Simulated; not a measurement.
# C₃H₅Cl₃HfTe: single points with varied inputs, part 2 of 2

Gaussian basis; the settings change from run to run. The steps go on from the part before.

## 7. PBE-QIDH/def2-mTZVPP

Set apart from the defaults: unrestricted orbitals, the search for lower states set to full.

The input, in.yaml:

```yaml
crystal:
  periodic: [false, false, false]
  atoms:
    - {symbol: C, position_ang: [0.368121, -1.082389, 0.894517]}
    - {symbol: C, position_ang: [-0.716106, -0.287864, 0.892423]}
    - {symbol: C, position_ang: [-1.867419, -0.435561, -0.017206]}
    - {symbol: Te, position_ang: [-1.431930, 0.982834, -1.610600]}
    - {symbol: Hf, position_ang: [1.271298, 0.970362, -0.837410]}
    - {symbol: Cl, position_ang: [1.898498, 2.018340, 1.167159]}
    - {symbol: Cl, position_ang: [2.600337, -0.851304, -1.467415]}
    - {symbol: Cl, position_ang: [1.787585, 2.570342, -2.442898]}
    - {symbol: H, position_ang: [0.421636, -1.963290, 0.264197]}
    - {symbol: H, position_ang: [1.178212, -0.920668, 1.596138]}
    - {symbol: H, position_ang: [-0.751094, 0.558276, 1.575955]}
    - {symbol: H, position_ang: [-2.807472, -0.130219, 0.437208]}
    - {symbol: H, position_ang: [-1.951658, -1.428841, -0.452068]}
basis:
  gaussian: {orbitals: def2-mTZVPP}
magnetization: {spin_polarized: true, initial_magnetization: 0}
hamiltonian: {xc: {name: PBE-QIDH}}
scf: {lower_state_search: full}
output: {forces: true}
```

Started as:

```sh
$ dft run in.yaml --threads 2 --pin off --events-out ev --progress --plain --max-ram 20480MiB --backend cpu
```

What it wrote:

```text
Functional definition: PBE-QIDH
  name "PBE-QIDH"
  cite "Brémond, Sancho-García, Pérez-Jiménez & Adamo, J. Chem. Phys. 141, 031101 (2014) doi:10.1063/1.4890314"
  cite "Perdew, Burke & Ernzerhof, Phys. Rev. Lett. 77, 3865 (1996) doi:10.1103/PhysRevLett.77.3865"
  parameter a = 3^(-1/3)
  parameter c = 1/3
  exchange = (1 - a)*pbe_x + a*exact_x
  correlation = (1 - c)*pbe_c + c*(mp2_os + mp2_ss)
2311 factors; integrals over basis functions are off by at most 1.1e-3 eV
mean field evaluation 1: about -49315.9128 eV, gradient 2.8e1 eV
mean field evaluation 2: about -49316.0636 eV, gradient 2.8e1 eV
mean field evaluation 4: about -49320.2029 eV, gradient 4.9e0 eV
mean field evaluation 8: about -49320.3506 eV, gradient 4.4e-1 eV
mean field evaluation 16: about -49320.3519 eV, gradient 5.4e-4 eV
mean field evaluation 32: about -49319.7972 eV, gradient 7.0e0 eV
mean field evaluation 64: about -49320.3519 eV, gradient 8.8e-6 eV
mean field evaluation 96: about -49320.3519 eV, gradient 3.1e-5 eV
mean field evaluation 128: about -49320.3519 eV, gradient 2.6e-4 eV
mean field evaluation 160: about -49320.3519 eV, gradient 1.2e-3 eV
mean field evaluation 192: about -49320.3519 eV, gradient 1.2e-3 eV
mean field -49320.35191923 eV, -1812.4895024964 hartree, gradient 7.3e-6 eV, S^2 0.000000; 5 other end points of the search recorded, 0 dependent functions left out
22 core orbitals not correlated: weight in the atoms' cores, before any rotation towards them, 1.000 or more for the frozen orbitals, at most 0.000 for the correlated occupied ones
reference -49320.35193424 eV, -1812.4895030480 hartree; 33, 33 occupied and 180, 180 virtual orbitals, 2311 factors
second order -40.89866109 eV of doubles, -0.00000000 eV of singles
the calculation of the forces begins
Total energy: -49333.98482127 eV, -1812.9905024056 hartree
Atom 0 at     0.368121    -1.082389     0.894517 Å, force     0.030707    -0.015544    -0.035162 eV/Å
Atom 1 at    -0.716106    -0.287864     0.892423 Å, force     0.074337     0.045025     0.093955 eV/Å
Atom 2 at    -1.867419    -0.435561    -0.017206 Å, force    -0.092058    -0.032869    -0.053997 eV/Å
Atom 3 at    -1.431930     0.982834    -1.610600 Å, force    -0.074168    -0.010036    -0.017382 eV/Å
Atom 4 at     1.271298     0.970362    -0.837410 Å, force    -0.198589    -0.099165     0.056154 eV/Å
Atom 5 at     1.898498     2.018340     1.167159 Å, force     0.057219     0.079214     0.157975 eV/Å
Atom 6 at     2.600337    -0.851304    -1.467415 Å, force     0.110849    -0.132734    -0.043375 eV/Å
Atom 7 at     1.787585     2.570342    -2.442898 Å, force     0.067162     0.123492    -0.123769 eV/Å
Atom 8 at     0.421636    -1.963290     0.264197 Å, force    -0.017026     0.125887     0.083099 eV/Å
Atom 9 at     1.178212    -0.920668     1.596138 Å, force    -0.119212    -0.017010    -0.084349 eV/Å
Atom 10 at    -0.751094     0.558276     1.575955 Å, force     0.004150    -0.115483    -0.095110 eV/Å
Atom 11 at    -2.807472    -0.130219     0.437208 Å, force     0.138240    -0.062426    -0.018878 eV/Å
Atom 12 at    -1.951658    -1.428841    -0.452068 Å, force     0.018389     0.111650     0.080839 eV/Å
Dipole moment:    -0.547517    -0.492398     0.450036 e Å
```

It took 2.9 min on 2 threads of AMD EPYC 7R13, shared host; peak memory 1.7 GiB.

Largest force 0.229 eV/Å, dipole 4.15 D, ⟨S²⟩ 0.000.

## 8. BLYP/def2-mTZVP

Options: multiplicity 3, atoms shaken by 0.03 Å, density fitting with def2-universal-jkfit.

The input, in.yaml:

```yaml
crystal:
  periodic: [false, false, false]
  atoms:
    - {symbol: C, position_ang: [0.380733, -1.075202, 0.865045]}
    - {symbol: C, position_ang: [-0.693138, -0.275020, 0.873500]}
    - {symbol: C, position_ang: [-1.847312, -0.491842, 0.023131]}
    - {symbol: Te, position_ang: [-1.435062, 1.013156, -1.609118]}
    - {symbol: Hf, position_ang: [1.315836, 1.010386, -0.858833]}
    - {symbol: Cl, position_ang: [1.907382, 2.028837, 1.173025]}
    - {symbol: Cl, position_ang: [2.612565, -0.899348, -1.517381]}
    - {symbol: Cl, position_ang: [1.826908, 2.593343, -2.449655]}
    - {symbol: H, position_ang: [0.448291, -1.898082, 0.324248]}
    - {symbol: H, position_ang: [1.175301, -0.950052, 1.632030]}
    - {symbol: H, position_ang: [-0.740554, 0.578281, 1.519718]}
    - {symbol: H, position_ang: [-2.778889, -0.078017, 0.530008]}
    - {symbol: H, position_ang: [-1.962081, -1.430535, -0.479568]}
basis:
  gaussian: {orbitals: def2-mTZVP, fitting: {mean_field: def2-universal-jkfit}}
magnetization: {spin_polarized: true, initial_magnetization: 2}
hamiltonian: {xc: {name: BLYP}}
```

Same command.

What it wrote:

```text
Functional definition: BLYP
  name "BLYP"
  cite "Becke, Phys. Rev. A 38, 3098 (1988) doi:10.1103/PhysRevA.38.3098"
  cite "Lee, Yang & Parr, Phys. Rev. B 37, 785 (1988) doi:10.1103/PhysRevB.37.785"
  parameter beta = 0.0042
  parameter a = 0.04918
  parameter b = 0.132
  parameter c = 0.2533
  parameter d = 0.349
  exchange = b88_x(beta = beta)
  correlation = lyp_c(a = a, b = b, c = c, d = d)
1144 factors; integrals over basis functions are off by at most 4.9e-1 eV
mean field evaluation 1: about -49326.0897 eV, gradient 8.1e1 eV
mean field evaluation 2: about -48724.6406 eV, gradient 2.3e2 eV
mean field evaluation 4: about -49260.1014 eV, gradient 1.2e2 eV
mean field evaluation 8: about -49361.7519 eV, gradient 5.3e0 eV
mean field evaluation 16: about -49361.9388 eV, gradient 1.0e-2 eV
mean field evaluation 32: about -49361.9388 eV, gradient 8.2e-6 eV
mean field evaluation 64: about -49361.8650 eV, gradient 1.0e0 eV
mean field evaluation 96: about -49361.6029 eV, gradient 3.3e0 eV
mean field -49361.93875149 eV, -1814.0177903933 hartree, gradient 8.2e-6 eV, S^2 2.002192; 8 other end points of the search recorded, 0 dependent functions left out
reference -49361.93921113 eV, -1814.0178072849 hartree; 56, 54 occupied and 154, 156 virtual orbitals, 1144 factors
Total energy: -49361.93921113 eV, -1814.0178072849 hartree
```

It took 36 s on 2 threads of AMD EPYC 7R13, shared host.

⟨S²⟩ 2.002.

## 9. RPA/def2-TZVP

Options: multiplicity 3, restricted open-shell orbitals, atoms shaken by 0.08 Å, density fitting with def2-universal-jkfit, high accuracy.

The input, in.yaml:

```yaml
crystal:
  periodic: [false, false, false]
  atoms:
    - {symbol: C, position_ang: [0.322574, -1.088960, 0.867327]}
    - {symbol: C, position_ang: [-0.824579, -0.217373, 0.853030]}
    - {symbol: C, position_ang: [-1.863117, -0.375769, 0.048392]}
    - {symbol: Te, position_ang: [-1.386951, 0.897262, -1.662062]}
    - {symbol: Hf, position_ang: [1.303587, 1.045596, -0.825371]}
    - {symbol: Cl, position_ang: [1.841050, 2.164065, 1.206995]}
    - {symbol: Cl, position_ang: [2.834414, -0.860825, -1.500120]}
    - {symbol: Cl, position_ang: [1.893321, 2.497098, -2.445652]}
    - {symbol: H, position_ang: [0.440173, -2.010577, 0.239574]}
    - {symbol: H, position_ang: [1.189708, -0.913196, 1.673895]}
    - {symbol: H, position_ang: [-0.860857, 0.569506, 1.561490]}
    - {symbol: H, position_ang: [-2.780198, -0.211349, 0.527405]}
    - {symbol: H, position_ang: [-2.109265, -1.324883, -0.306625]}
basis:
  gaussian: {orbitals: def2-TZVP, fitting: {mean_field: def2-universal-jkfit}}
magnetization: {spin_polarized: false, initial_magnetization: 2}
hamiltonian: {xc: {name: HF}}
correlation: {method: rpa}
accuracy: high
```

Started as:

```sh
$ dft run in.yaml --threads 2 --pin off --events-out ev --progress --plain --max-ram 20480MiB --backend cuda --devices 0, --max-vram 18GiB
```

What it wrote:

```text
Functional definition: HF
  name "HF"
  cite "Fock, Z. Phys. 61, 126 (1930) doi:10.1007/BF01340294"
  parent pbe
  exchange = exact_x
  correlation = 0
1144 factors; integrals over basis functions are off by at most 5.0e-1 eV
mean field evaluation 1: about -49236.2093 eV, gradient 4.8e1 eV
mean field evaluation 2: about -49229.9144 eV, gradient 6.4e1 eV
mean field evaluation 4: about -49243.6421 eV, gradient 6.0e0 eV
mean field evaluation 8: about -49243.8559 eV, gradient 6.2e-1 eV
mean field evaluation 16: about -49243.8969 eV, gradient 1.4e-1 eV
mean field evaluation 32: about -49243.6739 eV, gradient 1.6e0 eV
mean field evaluation 64: about -49244.3388 eV, gradient 2.1e-1 eV
mean field evaluation 96: about -49239.8417 eV, gradient 3.3e0 eV
mean field evaluation 128: about -49243.9626 eV, gradient 2.7e-1 eV
mean field evaluation 160: about -49243.9520 eV, gradient 2.6e-2 eV
mean field -49244.33922282 eV, -1809.6960874265 hartree, gradient 3.0e-8 eV, S^2 2.000000; 17 other end points of the search recorded, 0 dependent functions left out
mean field evaluation 192: about -49244.0252 eV, gradient 8.0e-1 eV
mean field evaluation 224: about -49244.1819 eV, gradient 2.8e-1 eV
mean field evaluation 256: about -49243.8769 eV, gradient 2.9e0 eV
mean field evaluation 288: about -49242.5027 eV, gradient 7.9e0 eV
mean field evaluation 320: about -49243.7479 eV, gradient 4.2e0 eV
22 core orbitals not correlated: weight in the atoms' cores, before any rotation towards them, 1.000 or more for the frozen orbitals, at most 0.000 for the correlated occupied ones
reference -49244.33922282 eV, -1809.6960874265 hartree; 34, 32 occupied and 268, 270 virtual orbitals, 1144 factors
Total energy: -49297.29287708 eV, -1811.6420983273 hartree
```

It took 52 s on 1 × H100 (card shared with other runs) with 2 threads of AMD EPYC 7R13, shared host; peak host memory 1.4 GiB.

## 10. All runs side by side

```
               level  charge  multiplicity  geometry  functions  energy (eV)     time
wB97X-V/ANO-RCC-VTZP       0             1    shaken        434  -636091.954     23 s
 CCSD(T)/def2-mTZVPP       0             1   relaxed        235   -49290.956     23 s
  SPW92/x2c-TZVPPall       0             1   relaxed        446  -635523.596     19 s
      CCSD/def2-SVPD       0             1   relaxed        251   -49267.462    3.5 s
   B2PLYP/def2-TZVPD       1             2   relaxed        396   -49340.720     25 s
PBE-QIDH/def2-mTZVPP       0             1   relaxed        235   -49333.985  2.9 min
     BLYP/def2-mTZVP       0             3    shaken        210   -49361.939     36 s
       RPA/def2-TZVP       0             3    shaken        324   -49297.293     52 s
```

## 11. Outcome

This closing draws on all 2 parts.

```
                                         quantity                          value
                                             runs                              8
                                         quickest          CCSD/def2-SVPD, 3.5 s
                                          slowest  PBE-QIDH/def2-mTZVPP, 2.9 min
spread of total energies, same state and geometry                    586256.1 eV
```

**Reading.** Run time spans a factor of 50, from CCSD/def2-SVPD to PBE-QIDH/def2-mTZVPP. The jobs differ in tasks and options as well as level. Total energies at one charge and spin differ by 586256 eV between levels, so only differences within one level mean anything. Some of these runs are scalar-relativistic and others not, which shifts the totals of all-electron atoms past neon by eV; core potentials, where a basis has them, take the core out of the total altogether. At the PBE0-D4/def2-TZVP geometry and in the same state, runs without warnings or point charges leave forces up to 0.23 eV/Å (PBE-QIDH/def2-mTZVPP).
